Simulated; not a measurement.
# Te2Mo: H on a Te site, part 3 of 4

Aim: put H on a Te site into a supercell of Te2Mo (Pm host), relax it, and see where its spin, its levels and any extra charge sit.

DFT PBE, scalar-relativistic, plane waves, PAW.

### Step 4. The neutral defect

Contents of input.yaml:

```yaml
crystal:
  lattice:
    - [-6.34645, 3.494216, 0.0]
    - [-6.346449, -6.988432, 0.0]
    - [-0.549025, 0.0, 14.856159]
  atoms:
    - { symbol: H, position: [0.8068451865, 0.8992679294, 0.965120273], spin: 0.2 }
    - { symbol: Te, position: [0.0422689068, 0.5335943669, 0.8959416928] }
    - { symbol: Te, position: [0.3947365188, 0.1780348974, 0.8981198336] }
    - { symbol: Te, position: [0.4453587849, 0.9682382957, 0.0963003299] }
    - { symbol: Te, position: [0.7697479617, 0.6408141287, 0.0961768084] }
    - { symbol: Te, position: [0.10520059, 0.308303955, 0.0941546118] }
    - { symbol: Te, position: [0.2189439724, 0.8580128445, 0.859339785] }
    - { symbol: Te, position: [0.5509010649, 0.5316805251, 0.8562647935] }
    - { symbol: Te, position: [0.887726327, 0.193239507, 0.8591858987] }
    - { symbol: Te, position: [0.9415718034, 0.9718548664, 0.1403981674] }
    - { symbol: Te, position: [0.2701336982, 0.6338636615, 0.1379331836] }
    - { symbol: Te, position: [0.6044521403, 0.3053739928, 0.1366454944] }
    - { symbol: Te, position: [0.872106086, 0.6858175187, 0.638551392] }
    - { symbol: Te, position: [0.2051151949, 0.3515540477, 0.6394303315] }
    - { symbol: Te, position: [0.5391228166, 0.0182858718, 0.6384723743] }
    - { symbol: Te, position: [0.6290034252, 0.8137413701, 0.3577872644] }
    - { symbol: Te, position: [0.9636188024, 0.4807965989, 0.3580466312] }
    - { symbol: Te, position: [0.2962077534, 0.1477955672, 0.3578742466] }
    - { symbol: Te, position: [0.3783257457, 0.6871629046, 0.5964173921] }
    - { symbol: Te, position: [0.7114537192, 0.3539143621, 0.5969374489] }
    - { symbol: Te, position: [0.0447738065, 0.0197481164, 0.596571874] }
    - { symbol: Te, position: [0.1238343936, 0.8117347094, 0.4001642401] }
    - { symbol: Te, position: [0.4563324855, 0.4791356548, 0.4001666406] }
    - { symbol: Te, position: [0.7893491142, 0.1460004749, 0.4002845146] }
    - { symbol: Mo, position: [0.4427313127, 0.7215350929, 0.9926493205], spin: 0.2 }
    - { symbol: Mo, position: [0.7745453463, 0.3941204632, 0.9888937315] }
    - { symbol: Mo, position: [0.1139724168, 0.0555968665, 0.9917471914] }
    - { symbol: Mo, position: [0.0418134382, 0.7695510844, 0.0074771327], spin: 0.2 }
    - { symbol: Mo, position: [0.3726950114, 0.4375464761, 0.0032905338] }
    - { symbol: Mo, position: [0.7086296048, 0.1048378656, 0.0074151171], spin: 0.2 }
    - { symbol: Mo, position: [0.3834778302, 0.939707635, 0.4896657775] }
    - { symbol: Mo, position: [0.7177081395, 0.6052568043, 0.4898825639] }
    - { symbol: Mo, position: [0.0503456315, 0.2725066665, 0.4899444265] }
    - { symbol: Mo, position: [0.7846273469, 0.8935281456, 0.5061322384] }
    - { symbol: Mo, position: [0.118485384, 0.5592313341, 0.5072423988] }
    - { symbol: Mo, position: [0.4498355156, 0.227747126, 0.5071959766] }
magnetization:
  spin_polarized: true
basis:
  ecutwfc: 420
  fft_grid_basis: typed
kpoints:
  mp_grid: { grid: [2, 1, 1] }
hamiltonian:
  xc: pbe
  pseudopotentials: { kind: paw }
scf:
  occupations: { method: gaussian, width: 0.05 }
output:
  forces: true
  stress: false
  eigenvalues: true
  bader: true
  write_density: true
  volumetric_format: npy
  populations: true
```

On the command line:

```
$ dft run input.yaml --threads 8 --pin off --max-ram 16384MiB --backend cpu --events-out ev --progress --plain --runs-dir out
```

The program printed:

```text
Warning: RAYON_NUM_THREADS=8 ignored (pool sized by the plan → 8); use --threads N
Engine: dft, aarch64-unknown-linux-gnu
Pseudopotentials: kind: paw
Pseudopotential: H, paw, valence charge 1, recommended cutoff 420 eV (normal), H.paw
Pseudopotential: Te, paw, valence charge 16, recommended cutoff 420 eV (normal), Te.paw
Pseudopotential: Mo, paw, valence charge 14, recommended cutoff 420 eV (normal), Mo.paw
Functional definition: PBE
  parameter kappa = 0.804
  parameter beta = 0.06672455060314922
  exchange = pbe_x(kappa = kappa, mu = beta*pi^2/3)
  correlation = pbe_c(beta = beta)
Crystal: 36 atoms, lattice volume = 988.345 Å³
Basis set: ecut = 420 eV, 19287 PW (Γ), exchange–correlation on 100×128×200 points (8 copies of the dense FFT grid, shifted against one another)
Bands: 323, of which v1, the nominal top of the filled ones, is band 269 counted from 1 (268 counted from 0)
Symmetry: 1 space group operations
Space group: P1 (ITA 1), of the structure as read, at distance tolerance 1.0e-4 Å
Magnetic group: BNS 1.1 (UNI 1), of the structure as read, at distance tolerance 1.0e-4 Å
k-points: 2
Non-local potential: H, projectors of the file, l = 0: 2, l = 1: 1
Non-local potential: Te, projectors of the file, l = 0: 2, l = 1: 2, l = 2: 2, l = 3: 2
Non-local potential: Mo, projectors of the file, l = 0: 3, l = 1: 2, l = 2: 2, l = 3: 1
PAW form: soft (Blöchl's): semilocal exchange-correlation on the pseudo side does not see the compensation charge
PAW one-centre angular grid: H, 110 points (default); XC on 64 Gauss nodes
PAW one-centre angular grid: Te, 590 points (default); XC on 64 Gauss nodes
PAW one-centre angular grid: Mo, 590 points (default); XC on 64 Gauss nodes
Starting moments: Σ|m| = 0.8 μB on 4 of 36 sites
Initial wavefunctions: pseudopotential atomic-orbital guess
Functional: x = pbe(κ = 0.804, μ = 0.2195149727645171), c = pbe(β = 0.06672455060314922)
SCF iter   1: F=—  HF=-220044.509158 eV  |F-HF|=—  |Δ(HF+E_count)|=         —  Δρ=2.44e-2 (↑2.44e-2 ↓2.39e-2)  dr2=2.87e1  dr2_m=3.43e-2  M=0.000 μB ∫|m|=0.181 μB  β_m=0.30  ethr=3.10e-3  ⟨swp⟩=6.0  Hψ=4634  notcnv=0  defer=20
Mixer restart at iter 1: flushing history
preconditioner: auto → Resta (q_TF=auto, 2.465 Å⁻¹)  ε∞=6.7  [insulator: Δε(μ)=0.399 eV  Ē_g=7.215 eV  σ=0.050 eV  W_gap=1.00  n_scr=248 (ndim 8)  ℏωp=17.2 eV  f_vac=0.067  D(μ)=0.00/eV (n_scr^D=0)  ε∞_Penn≈6.7]
spin=Collinear: Resta preconditioning applied to the charge; magnetization (m = ρ↑ − ρ↓) channel mixes plain (no charge-response kernel on spin).
SCF iter   2: F=—  HF=-220039.287435 eV  |F-HF|=—  |Δ(HF+E_count)|=    5.22e0  Δρ=1.48e-2 (↑1.48e-2 ↓1.45e-2)  dr2=1.26e1  dr2_m=1.87e-2  M=0.000 μB ∫|m|=0.147 μB  β_m=0.47  ethr=3.10e-3  ⟨swp⟩=2.0  Hψ=1655  notcnv=0  defer=185
SCF iter   3: F=—  HF=-220036.317202 eV  |F-HF|=—  |Δ(HF+E_count)|=    2.97e0  Δρ=7.29e-3 (↑7.21e-3 ↓7.29e-3)  dr2=2.77e0  dr2_m=4.28e-3  M=0.000 μB ∫|m|=0.087 μB  β_m=0.59  ethr=2.34e-3  ⟨swp⟩=2.0  Hψ=1655  notcnv=0  defer=185
SCF iter   4: F=—  HF=-220035.774759 eV  |F-HF|=—  |Δ(HF+E_count)|=   5.42e-1  Δρ=2.85e-3 (↑2.85e-3 ↓2.79e-3)  dr2=8.46e-1  dr2_m=2.01e-4  M=-0.000 μB ∫|m|=0.036 μB  β_m=0.56  ethr=5.16e-4  ⟨swp⟩=2.2  Hψ=2081  notcnv=0  defer=188
SCF iter   5: F=—  HF=-220035.721892 eV  |F-HF|=—  |Δ(HF+E_count)|=   5.29e-2  Δρ=1.44e-3 (↑1.44e-3 ↓1.43e-3)  dr2=1.90e-1  dr2_m=5.56e-5  M=-0.000 μB ∫|m|=0.023 μB  β_m=0.57  ethr=1.58e-4  ⟨swp⟩=2.0  Hψ=1478  notcnv=0  defer=188
SCF iter   6: F=—  HF=-220035.717284 eV  |F-HF|=—  |Δ(HF+E_count)|=   4.61e-3  Δρ=7.60e-4 (↑7.60e-4 ↓7.54e-4)  dr2=5.91e-2  dr2_m=1.09e-5  M=-0.000 μB ∫|m|=0.013 μB  β_m=0.58  ethr=3.54e-5  ⟨swp⟩=2.0  Hψ=1456  notcnv=0  defer=188
SCF iter   7: F=—  HF=-220035.718550 eV  |F-HF|=—  |Δ(HF+E_count)|=   1.27e-3  Δρ=4.48e-4 (↑4.48e-4 ↓4.44e-4)  dr2=2.08e-2  dr2_m=2.79e-6  M=-0.000 μB ∫|m|=0.008 μB  β_m=0.61  ethr=1.10e-5  ⟨swp⟩=2.0  Hψ=1802  notcnv=0  defer=188
SCF iter   8: F=—  HF=-220035.721589 eV  |F-HF|=—  |Δ(HF+E_count)|=   3.04e-3  Δρ=2.00e-4 (↑2.00e-4 ↓1.98e-4)  dr2=4.33e-3  dr2_m=5.28e-7  M=-0.000 μB ∫|m|=0.004 μB  β_m=0.78  ethr=3.88e-6  ⟨swp⟩=1.0  Hψ=1292  notcnv=0  defer=188
SCF iter   9: F=—  HF=-220035.724043 eV  |F-HF|=—  |Δ(HF+E_count)|=   2.45e-3  Δρ=1.83e-4 (↑1.83e-4 ↓1.83e-4)  dr2=4.67e-3  dr2_m=4.77e-8  M=-0.000 μB ∫|m|=0.001 μB  β_m=0.58  ethr=8.07e-7  ⟨swp⟩=2.0  Hψ=1700  notcnv=0  defer=188
SCF iter  10: F=—  HF=-220035.724019 eV  |F-HF|=—  |Δ(HF+E_count)|=   2.38e-5  Δρ=4.11e-5 (↑4.11e-5 ↓4.07e-5)  dr2=1.89e-4  dr2_m=7.97e-8  M=0.000 μB ∫|m|=0.001 μB  β_m=0.71  ethr=8.07e-7  ⟨swp⟩=2.0  Hψ=1380  notcnv=0  defer=188
SCF iter  11: F=—  HF=-220035.724189 eV  |F-HF|=—  |Δ(HF+E_count)|=   1.70e-4  Δρ=2.62e-5 (↑2.62e-5 ↓2.61e-5)  dr2=9.42e-5  dr2_m=1.88e-8  M=0.000 μB ∫|m|=0.000 μB  β_m=0.79  ethr=3.52e-8  ⟨swp⟩=2.0  Hψ=1619  notcnv=0  defer=188
SCF iter  12: F=—  HF=-220035.724256 eV  |F-HF|=—  |Δ(HF+E_count)|=   6.73e-5  Δρ=3.10e-5 (↑3.10e-5 ↓3.10e-5)  dr2=1.23e-4  dr2_m=1.94e-9  M=0.000 μB ∫|m|=0.000 μB  β_m=0.79  ethr=1.75e-8  ⟨swp⟩=2.0  Hψ=1622  notcnv=0  defer=188
SCF iter  13: F=—  HF=-220035.724270 eV  |F-HF|=—  |Δ(HF+E_count)|=   1.43e-5  Δρ=1.72e-5 (↑1.72e-5 ↓1.72e-5)  dr2=3.79e-5  dr2_m=7.57e-10  M=0.000 μB ∫|m|=0.000 μB  β_m=0.71  ethr=1.75e-8  ⟨swp⟩=2.0  Hψ=1614  notcnv=0  defer=188
SCF iter  14: F=—  HF=-220035.724274 eV  |F-HF|=—  |Δ(HF+E_count)|=   3.83e-6  Δρ=1.03e-5 (↑1.03e-5 ↓1.02e-5)  dr2=1.21e-5  dr2_m=6.97e-10  M=0.000 μB ∫|m|=0.000 μB  β_m=0.65  ethr=7.06e-9  ⟨swp⟩=2.0  Hψ=1608  notcnv=0  defer=188
SCF iter  15: F=—  HF=-220035.724276 eV  |F-HF|=—  |Δ(HF+E_count)|=   1.92e-6  Δρ=5.49e-6 (↑5.41e-6 ↓5.49e-6)  dr2=3.51e-6  dr2_m=5.06e-10  M=0.000 μB ∫|m|=0.000 μB  β_m=0.62  ethr=2.25e-9  ⟨swp⟩=2.0  Hψ=1606  notcnv=0  defer=188
SCF iter  16: F=—  HF=-220035.724277 eV  |F-HF|=—  |Δ(HF+E_count)|=   9.34e-7  Δρ=3.21e-6 (↑3.21e-6 ↓3.19e-6)  dr2=1.12e-6  dr2_m=3.20e-10  M=0.000 μB ∫|m|=0.000 μB  β_m=0.61  ethr=6.54e-10  ⟨swp⟩=2.0  Hψ=1614  notcnv=0  defer=188
SCF iter  17: F=—  HF=-220035.724278 eV  |F-HF|=—  |Δ(HF+E_count)|=   5.16e-7  Δρ=1.57e-6 (↑1.57e-6 ↓1.57e-6)  dr2=2.69e-7  dr2_m=9.81e-11  M=0.000 μB ∫|m|=0.000 μB  β_m=0.65  ethr=2.08e-10  ⟨swp⟩=2.0  Hψ=1620  notcnv=0  defer=188
SCF iter  18: F=—  HF=-220035.724278 eV  |F-HF|=—  |Δ(HF+E_count)|=   1.80e-7  Δρ=1.47e-6 (↑1.47e-6 ↓1.45e-6)  dr2=2.49e-7  dr2_m=2.05e-11  M=0.000 μB ∫|m|=0.000 μB  β_m=0.56  ethr=5.00e-11  ⟨swp⟩=2.0  Hψ=1776  notcnv=0  defer=188
SCF iter  19: F=-220035.724278 eV  HF=-220035.724278 eV  |F-HF|=1.69e-9  |Δ(HF+E_count)|=   2.11e-8  Δρ=5.55e-7 (↑5.55e-7 ↓5.51e-7)  dr2=2.96e-8  dr2_m=4.88e-12  M=-0.000 μB ∫|m|=0.000 μB  ethr=1.86e-11  ⟨swp⟩=11.0  Hψ=6304  notcnv=0
SCF 1 converged in 19 iterations: F = -220035.724278 eV  dr2 = 2.96e-8
WARN: the starting moments were not kept: the SCF closed with an absolute magnetisation of 9.4e-6 μB, where they sum to 0.8 μB in size (4 sites). That is at most 0.1 of that sum. Measured as dr2_m measures the in/out step, that magnetisation stands 2.1e-12 eV from none, at or under the dr2_threshold of 1.0e-7 eV: it is no larger than a step whose dr2_m would equal this threshold. The system may hold no moment; this SCF shows only that its start led to no more than that. To try another start: raise the starting moments (crystal.atoms[].spin, magnetization.per_species, magnetization.initial_magnetization, or on a non-collinear deck that types none of these the spinor_matrix: blocks that start its atoms; where the total moment is fixed, keep their sum and leave initial_magnetization as it is; typed ones take the place of any that the run laid by itself, positive ones on a crystal's lanthanoids without a Hubbard term where scf.initial_density.shell_occupations: [] is typed) or, if the notice of its spin-set hold's release reads "site moments contracting" or "site moments show no strong build", lengthen the hold (scf.mixing.spin_hold: { on: { confirm: 4 } }). Each may lead to a state that holds a moment. A second SCF, from the converged charge density, with the starting moments and any scf.initial_density.shell_occupations laid on it anew, would have followed, and was not run: the deck does not ask for one (magnetization.retry_lost_moments is false, the default). To let it run, set magnetization.retry_lost_moments: true and run the deck again, where that key's refused combinations let it; where memory then withholds it, that run's warning says so.
SCF converged after 19 iterations
Magnetization: -0.0000 μB (268.5000 up, 268.5000 down)
Absolute magnetization: 0.0000 μB (∫|ρ↑−ρ↓|, with the PAW one-centre terms)
Spin contamination: 0.0000 ħ² per cell (⟨S²⟩ above its minimum at these occupations)
Per-site moments (μB) at R_I (Å): [(4.1196823971248475e-7, 0.8102432164180579), (-1.7370705043511675e-7, 1.1587189928817252), (-2.670733224499267e-7, 1.1478754581279857), (-1.2832547012748316e-7, 1.1623289932543817), (-6.713954327237041e-8, 1.1596180588962135), (-1.4889453505907842e-7, 1.1604486632161108), (-9.791344208200798e-8, 1.1166871248095143), (-1.085955741426711e-7, 1.1147399982746757), (-5.433493534219905e-8, 1.1179330026028975), (-8.090796762551685e-8, 1.1115426477564605), (-1.5839757841299838e-7, 1.1014489453072827), (-6.351651884569727e-8, 1.1112547860109212), (1.028763492996461e-9, 1.116489503418546), (-5.012082748975688e-9, 1.1146245589022479), (-4.257985951147555e-9, 1.1174456340756675), (4.137081575442569e-9, 1.116880172930514), (-3.682280547464718e-9, 1.115534589592245), (5.817558149400523e-9, 1.1167765239508294), (-2.2144808373359006e-9, 1.1706004274781532), (-6.138421562431587e-9, 1.1683542004207577), (-6.7928571050071045e-9, 1.1711207816100655), (-9.08635288427132e-9, 1.1701551309548135), (-6.1397252717794744e-9, 1.1685574827075744), (-3.081717397619543e-9, 1.1671492524096716), (6.868299095902057e-7, 1.1014489453072827), (-9.203682078838957e-7, 1.1112547860109212), (4.379801105883581e-7, 1.1115426477564605), (-7.711854990269137e-9, 0.8102432164180579), (8.399988812560464e-7, 1.1241852714094542), (4.560026112575092e-7, 0.8310484799041972), (-4.4858498603087886e-8, 1.116880172930514), (-1.8665318695058495e-8, 1.115534589592245), (-2.7450249081217226e-8, 1.1167765239508294), (-1.8949554540393595e-8, 1.1174456340756675), (7.515123025563923e-9, 1.116489503418546), (2.9419110344475034e-8, 1.1146245589022479)]
Free energy (F): -220035.724278 eV
Harris-Foulkes:  -220035.724278 eV  (|F-HF|=1.69e-9)
Internal energy: -220035.724270 eV  (E = F + TS)
E sigma→0 (E₀):  -220035.724274 eV
Entropy (-TS):   -0.000008 eV (-0.000 meV/atom)
Fermi energy:    10.787548 eV
--- Per-component energies (eV) ---
  E_band       = -7705.575912
  E_kinetic    = 9454.526319
  E_local      = -53711.978920  (includes V_loc(G=0)·N_el)
  E_nonlocal   = -5411.114560
  E_hartree    = 28795.384632
  E_xc         = -5065.672440
  E_vxc        = -5150.049227  (∫ρ·V_xc dr)
  E_paw        = -145657.375678  (= ΣΔE_a)
  E_vpaw       = -10477.716793  (= ΣTr[D̂ρ^β])
  E_aug_tail   = -0.004807  (compensation charges beyond the density's cutoff)
  E_ewald      = -48439.488816
  E_smearing   = -0.000008  (= −TS)
  E_closure    = -0.000000  (closes the sum)
  Σ components = -220035.724278   (vs F -220035.724278, Δ=0.00e0)
--- Forces (eV/Å), atoms counted from 1 ---
  atom   1  H     -0.01776860    -0.02892375     0.00296216
  atom   2  Te     0.00483098     0.00005045     0.00379169
  atom   3  Te    -0.00286906     0.01778844     0.00512816
  atom   4  Te    -0.01549125    -0.00156690    -0.00601648
  atom   5  Te    -0.00313927    -0.01208568     0.00353234
  atom   6  Te     0.02700105     0.00029687     0.00194980
  atom   7  Te     0.00210836    -0.01180105    -0.00408623
  atom   8  Te     0.00517502    -0.00133488     0.00060807
  atom   9  Te    -0.00520545     0.01135456     0.00315435
  atom  10  Te    -0.00510419    -0.00491856    -0.00625055
  atom  11  Te    -0.00146700    -0.01154098     0.01615961
  atom  12  Te     0.00930289     0.01830431    -0.00591841
  atom  13  Te     0.00271868     0.00073816     0.00038495
  atom  14  Te     0.00245777     0.00057168    -0.00004342
  atom  15  Te     0.00204486     0.00042169     0.00018400
  atom  16  Te    -0.00284974    -0.00091422     0.00072601
  atom  17  Te    -0.00229890    -0.00005773     0.00014789
  atom  18  Te    -0.00140540     0.00116959    -0.00049326
  atom  19  Te     0.00056050     0.00073488     0.00240903
  atom  20  Te     0.00108841     0.00000337    -0.00047672
  atom  21  Te     0.00106577    -0.00049723     0.00048378
  atom  22  Te    -0.00131830    -0.00094217     0.00112000
  atom  23  Te    -0.00130667     0.00058548     0.00202123
  atom  24  Te    -0.00097301     0.00002551     0.00039300
  atom  25  Mo     0.01693150     0.01592877    -0.01260071
  atom  26  Mo    -0.00629055    -0.00592626    -0.00320132
  atom  27  Mo    -0.00375829     0.00294685    -0.00541135
  atom  28  Mo    -0.00837538    -0.00489420    -0.00452081
  atom  29  Mo     0.00034356    -0.00375891     0.00387771
  atom  30  Mo     0.00037078     0.01901613     0.00243164
  atom  31  Mo     0.00310255    -0.00101939     0.00113113
  atom  32  Mo     0.00171825     0.00089192     0.00008346
  atom  33  Mo     0.00226832     0.00023993    -0.00085702
  atom  34  Mo    -0.00103097     0.00067053     0.00251320
  atom  35  Mo     0.00022191    -0.00035227    -0.00180976
  atom  36  Mo    -0.00273456    -0.00120782    -0.00349459
  max |Σ_I F_I| component: 7.54e-5 eV/Å
--- Band table (eV) ---
[... 4 lines left out ...]
--- Löwdin populations: 36 sites ---
  site symbol       q [e]    m [muB]
     0      H      1.1894     0.0000
     1     Te     16.0182    -0.0000
     2     Te     16.0041    -0.0000
     3     Te     15.9608    -0.0000
     4     Te     15.9474    -0.0000
     5     Te     15.9612    -0.0000
     6     Te     15.8853    -0.0000
     7     Te     15.8834    -0.0000
     8     Te     15.8816    -0.0000
     9     Te     15.9198    -0.0000
    10     Te     15.8158    -0.0000
    11     Te     15.8650    -0.0000
    12     Te     15.8837     0.0000
    13     Te     15.8696    -0.0000
    14     Te     15.8840    -0.0000
    15     Te     15.8833     0.0000
    16     Te     15.8812    -0.0000
    17     Te     15.8816     0.0000
    18     Te     15.9566    -0.0000
    19     Te     15.9563    -0.0000
    20     Te     15.9575    -0.0000
    21     Te     15.9555    -0.0000
    22     Te     15.9531    -0.0000
    23     Te     15.9573    -0.0000
    24     Mo     13.8989     0.0000
    25     Mo     13.9824    -0.0000
    26     Mo     13.9550     0.0000
    27     Mo     13.9210    -0.0000
    28     Mo     13.9718     0.0000
    29     Mo     13.9309     0.0000
    30     Mo     13.9710    -0.0000
    31     Mo     13.9706    -0.0000
    32     Mo     13.9713    -0.0000
    33     Mo     13.9704    -0.0000
    34     Mo     13.9727     0.0000
    35     Mo     13.9719     0.0000
  spilling = 0.004023 (of n_electrons = 537.000000)
--- Bader charges: 36 sites ---
  site symbol  charge [e]  shift [e]    m [muB]
     0      H     -0.3883     0.0002     0.0000
     1     Te     -0.3518     0.0001     0.0000
     2     Te     -0.3456     0.0001     0.0000
     3     Te     -0.3144     0.0001     0.0000
     4     Te     -0.3005     0.0001     0.0000
     5     Te     -0.3079     0.0001     0.0000
     6     Te     -0.2852     0.0004     0.0000
     7     Te     -0.2858     0.0004     0.0000
     8     Te     -0.2836     0.0004     0.0000
     9     Te     -0.2867     0.0004     0.0000
    10     Te     -0.2234     0.0004     0.0000
    11     Te     -0.2738     0.0004     0.0000
    12     Te     -0.2821     0.0004     0.0000
    13     Te     -0.2692     0.0004     0.0000
    14     Te     -0.2823     0.0004     0.0000
    15     Te     -0.2801     0.0004     0.0000
    16     Te     -0.2800     0.0004     0.0000
    17     Te     -0.2794     0.0004     0.0000
    18     Te     -0.2992     0.0001     0.0000
    19     Te     -0.2993     0.0001     0.0000
    20     Te     -0.2989     0.0001     0.0000
    21     Te     -0.2986     0.0001     0.0000
    22     Te     -0.2980     0.0001     0.0000
    23     Te     -0.3003     0.0001     0.0000
    24     Mo      0.5681     0.0005     0.0000
    25     Mo      0.5627     0.0005     0.0000
    26     Mo      0.5968     0.0004     0.0000
    27     Mo      0.6642     0.0006     0.0000
    28     Mo      0.5731     0.0004     0.0000
    29     Mo      0.6564     0.0006     0.0000
    30     Mo      0.5832     0.0005     0.0000
    31     Mo      0.5838     0.0005     0.0000
    32     Mo      0.5798     0.0005     0.0000
    33     Mo      0.5846     0.0005     0.0000
    34     Mo      0.5808     0.0005     0.0000
    35     Mo      0.5811     0.0005     0.0000
  estimated error of the sums over rays = 6.5e-4 e
```

Run time: 74 s. Hardware: 8 threads of Arm Neoverse V2, shared host; peak memory 4.8 GiB.

Density of the defect cell less that of the perfect one in a lattice plane of the grid's cell (edges 9.44 and 14.87 Å, at 0.709 of the third edge), which holds Te and Mo.

Ten even steps from '0' (-14.84 e/Å³) to '9' (1.42 e/Å³):
```
9999999999998888
8999999999998407
9999999999998888
9999999999999999
9999999999999999
9999999999999999
9999998999999999
9999999999999999
9999999999899999
9999999999999999
9999999999999999
9999999999999999
9999999999999999
9999999999999999
9999999999999999
9999999999999999
9999999999999999
9999999999999999
9999999999999999
9999999999999999
```
Columns run along the first of these edges and rows up along the second, over one cell in 16 and 20 even steps from the bottom left corner. Atoms in the plane (fractional): Te at (0.35, 0.60), Mo at (0.10, 0.01), Mo at (0.61, 0.49).

(Part 3 of 4 ends here.)
